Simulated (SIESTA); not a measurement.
The system is HfTaNO3.

```
Ta Hf O N
1.0
     3.52345    0.00000    0.00000
     0.00000    3.58959    0.00000
     0.00000    0.00000    5.29425
Ta Hf O N
1 1 3 1
Cartesian
  1.7617 1.7948 4.0272
  0.0000 0.0000 1.2604
  0.0000 1.7948 0.3135
  1.7617 0.0000 2.3208
  0.0000 1.7948 3.0421
  1.7617 0.0000 4.9188
```

The cell comes from a database or a generator and needn't be the stable form of this composition.

- Program: SIESTA 5.4.2
- Task: single point
- Functional: PBEsol
- Potentials or basis: PseudoDojo 0.4 standard (PBEsol files)
- Basis: DZP (energy shift 0.003 Ry; two zetas on semicore shells)
- Grid cutoff: 800 Ry
- Energy shift: 0.003 Ry
- k mesh: 8 × 8 × 5
- Occupations: fermi-dirac, width 0.05 eV
- Spin: no spin polarisation

On this cell: pressure -3.7 GPa; largest force 0.234 eV/Å; band gap on the k mesh 1.68 eV, indirect (least direct gap 1.80 eV).

The same run follows on a disturbed copy (atoms moved at random, drawn with an rms of 0.05 Å):

```
CELL_PARAMETERS angstrom
3.52345 0.00000 0.00000
0.00000 3.58959 0.00000
0.00000 0.00000 5.29425
ATOMIC_POSITIONS crystal
Ta 0.50520 0.49385 0.76074
Hf 0.01680 0.98690 0.24321
O 0.99699 0.51362 0.06624
O 0.51516 0.01057 0.44107
O 0.00616 0.50440 0.56858
N 0.49407 0.00682 0.93145
```

**Question.** What does the disturbed cell give?

**Answer.** The energy moves by +17.2 meV/atom; pressure -3.4 GPa; largest force 1.968 eV/Å; band gap on the k mesh 1.77 eV, indirect (least direct gap 1.85 eV).

Forces on the atoms (eV/Å):
```
Ta   0.080  0.108 -0.004
Hf   0.018  1.545  0.306
O   -0.056 -1.727 -0.943
O   -0.264  0.059  0.298
O    0.132  0.146  0.541
N    0.091 -0.132 -0.198
```

Stress tensor (GPa, compression positive):
```
-3.56  0.17  0.26
 0.17 -2.58  2.76
 0.26  2.76 -4.14
```

Caveats: short orbitals over semicore shells can move pressures by several GPa; spin-orbit coupling is left out, which moves the levels of the heavy elements; an odd mesh through Γ misses points on the zone boundary, where band edges often lie; the basis of atomic orbitals isn't converged, which shifts pressures, moduli and gaps.

Run times: of two timed runs behind this (PBEsol single point; inputs of 6 atoms), the shorter took 2.2 min of wall time and the longer 2.3 min, on one thread of Arm Neoverse V2. Launch command of the longer: `siesta < HfTaNO3.fdf > HfTaNO3.out 2>&1`. The hosts were shared, so the times are rough.
